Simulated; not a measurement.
This script for a band structure of Li3Pt, space group I4/mmm with the program's Python interface holds a mistake.

The script reads `POSCAR_li3pt`:
```text
Li3Pt
1.0
  -1.96427500    1.96427500    3.64029800
   1.96427500   -1.96427500    3.64029800
   1.96427500    1.96427500   -3.64029800
Li Pt
3 1
Direct
   0.75000000    0.25000000    0.50000000
   0.25000000    0.75000000    0.50000000
   0.50000000    0.50000000    0.00000000
   0.00000000    0.00000000    0.00000000
```

`bands_li3pt.py`:
```python
"""Bands of Li3Pt along a path through the zone."""

import dft
from ase.io import read
import matplotlib.pyplot as plt
import numpy as np


def main() -> None:
    atoms = read("POSCAR_li3pt", format="vasp")
    cell = dft.Crystal.from_ase(atoms)

    # high-symmetry points in fractions of the reciprocal vectors
    path = [
        ("G", (0.0, 0.0, 0.0)),
        ("X", (0.0, 0.0, 0.5)),
        ("P", (0.25, 0.25, 0.25)),
        ("N", (0.0, 0.5, 0.0)),
        ("G", (0.0, 0.0, 0.0)),
    ]
    job = (
        cell.calculation()
        .functional("PBEsol")
        .basis(31 * dft.Ry)
        .occupations("Fermi-Dirac", width=50 * dft.meV)
        .kpoints(8, 8, 8)
        .scf(max_iterations=2)
        .band_structure([point for _, point in path], intervals=4)
        .scf(extra_bands=8)
        .density_of_states(energy_step=0.05)
    )
    planned = job.session().plan(threads=1)
    facts = planned.describe()
    print("plan:", facts["n_bands"], "bands,", len(facts["kpoints_frac"]), "k-points, plane waves", facts["n_pw_range"], "grid", facts["fft_dense"])
    done = planned.execute()
    summary = done.report

    print("%-22s %14.5f eV" % ("F = E - TS", summary["free_energy_ev"]))
    print("%-22s %14.5f eV" % ("E", summary["internal_energy_ev"]))
    print("%-22s %14.5f eV" % ("Harris-Foulkes", summary["harris_foulkes_ev"]))
    print("%-22s %14.5f eV" % ("Fermi level", summary["fermi_energy_ev"]))

    dos = done.density_of_states()
    energy = np.asarray(dos.energies_ev) - dos.fermi_ev
    states, count = np.asarray(dos.spin_summed_g_bin_mean_per_ev), np.asarray(dos.spin_summed_integrated)
    g_fermi = float(np.interp(0.0, energy, states))
    print(f"g(E_F) = {g_fermi:.3f} states/eV per cell")
    # Sommerfeld coefficient of bare band electrons: pi^2 k_B^2 g / 3
    gamma = np.pi ** 2 / 3 * 8.617333e-5 ** 2 * g_fermi * 96485.33e3 / len(done.lattice.sites)
    print(f"bare Sommerfeld coefficient {gamma:.2f} mJ/(mol of atoms K^2)")
    for low, high in ((-10, -6), (-6, -3), (-3, 0), (0, 3)):
        print(f"states between {low} and {high} eV: {np.interp(high, energy, count) - np.interp(low, energy, count):.3f}")

    bands = done.band_structure()
    fermi = bands.fermi_energy_ev
    print(f"zero of the bands: {fermi:.3f} eV, the Fermi level found on the SCF mesh")
    reciprocal = 2 * np.pi * np.linalg.inv(done.lattice.cell_ang).T
    steps = np.linalg.norm(np.diff(bands.kpoints_frac @ reciprocal, axis=0), axis=1)
    distance = np.concatenate([[0], np.cumsum(steps)])
    fig, ax = plt.subplots(figsize=(5, 4))
    for channel, colour in zip(bands.channels, ("C0", "C3")):
        ax.plot(distance, channel.eigenvalues_ev - fermi, colour, lw=1)
    ax.set_xticks(distance[::4], [label for label, _ in path])
    ax.set(ylim=(-6, 6), ylabel="E - E_F (eV)", xlim=(0, distance[-1]))
    ax.grid(axis="x")
    fig.savefig("bands.png", dpi=100)
    first = bands.channels[0].eigenvalues_ev - fermi
    near = np.argsort(np.abs(first.mean(axis=0)))[:4]
    for band in sorted(near):
        print(f"band {band + 1}: {first[:, band].min():.3f} to {first[:, band].max():.3f} eV")


if __name__ == "__main__":
    main()
```

```console
$ python bands_li3pt.py
plan: 22 bands, 59 k-points, plane waves [1096, 1124] grid [32, 32, 32]
Traceback (most recent call last):
  File "bands_li3pt.py", line 74, in <module>
    main()
    ~~~~^^
  File "bands_li3pt.py", line 35, in main
    done = planned.execute()
dft.NonConvergedError: did not converge after 2 iterations: dr2 = 7.55e-4 (threshold 1.00e-7), under the density mixer `msr1`, which `scf.mixing.algorithm: auto` chose by the deck's other keys (type `scf.mixing.algorithm: msr1` to keep it); raise `scf.max_iter`, which need not help a stalled SCF, or adjust the mixing (`scf.mixing`) or, under a smearing, its width (`scf.occupations.width`, in either direction: another width is another result); this SCF holds its density and magnetisation to the symmetry operations that it keeps, and cannot end on a state that breaks one of them: if the state sought breaks one, re-run with `crystal.symmetry.detect: false`, without `crystal.symmetry.time_reversal: true`, on a non-collinear deck whose state breaks time reversal, with `crystal.symmetry.time_reversal: false` beside it (there exact exchange or a DFT+U term alone can polarise the run; a magnetic state wants starting moments), where the deck allows it (that run may end on another state, and need not converge either) — the other mixer that `auto` picks from is left to try (`scf.mixing.algorithm: broyden`); it can need more iterations, either can converge an SCF that the other leaves [...]
$ echo $?
1
```

Find the fault and give the corrected script.

The fault: the SCF is allowed too few iterations. The change:

```diff
--- before
+++ after
@@ -26,3 +26,3 @@
         .kpoints(8, 8, 8)
-        .scf(max_iterations=2)
+        .scf(tolerance=1e-07)
         .band_structure([point for _, point in path], intervals=4)
```

With that change:

Output of `python bands_li3pt.py`:
```text
plan: 22 bands, 59 k-points, plane waves [1096, 1124] grid [32, 32, 32]
F = E - TS               -12994.20477 eV
E                        -12994.19336 eV
Harris-Foulkes           -12994.20477 eV
Fermi level                   7.43441 eV
g(E_F) = 1.498 states/eV per cell
bare Sommerfeld coefficient 0.88 mJ/(mol of atoms K^2)
states between -10 and -6 eV: 0.000
states between -6 and -3 eV: 2.000
states between -3 and 0 eV: 10.990
states between 0 and 3 eV: 3.625
zero of the bands: 7.434 eV, the Fermi level found on the SCF mesh
band 12: -2.368 to -1.389 eV
band 13: -2.032 to -0.859 eV
band 14: -1.293 to 3.679 eV
band 15: 0.081 to 5.065 eV
```

Total energies depend on the potentials; only differences at equal settings carry meaning. A total without «per atom» is that of the cell as typed. For a metal this k-point mesh is coarse: on a finer one energies can move by several to tens of meV an atom and pressures by half a GPa or more, differences at one mesh by less. Only differences from the Fermi energy are physical; the zero of the scale is a convention. The structure comes from a database of computed cells and needn't be a stable or known phase. Levels are Kohn-Sham eigenvalues on this mesh, without spin-orbit coupling. The density of states is complete only as far up as bands were computed. It ran for 4.6 s on 1 thread of Arm Neoverse V2, with other jobs on the host, peak memory 0.49 GiB.
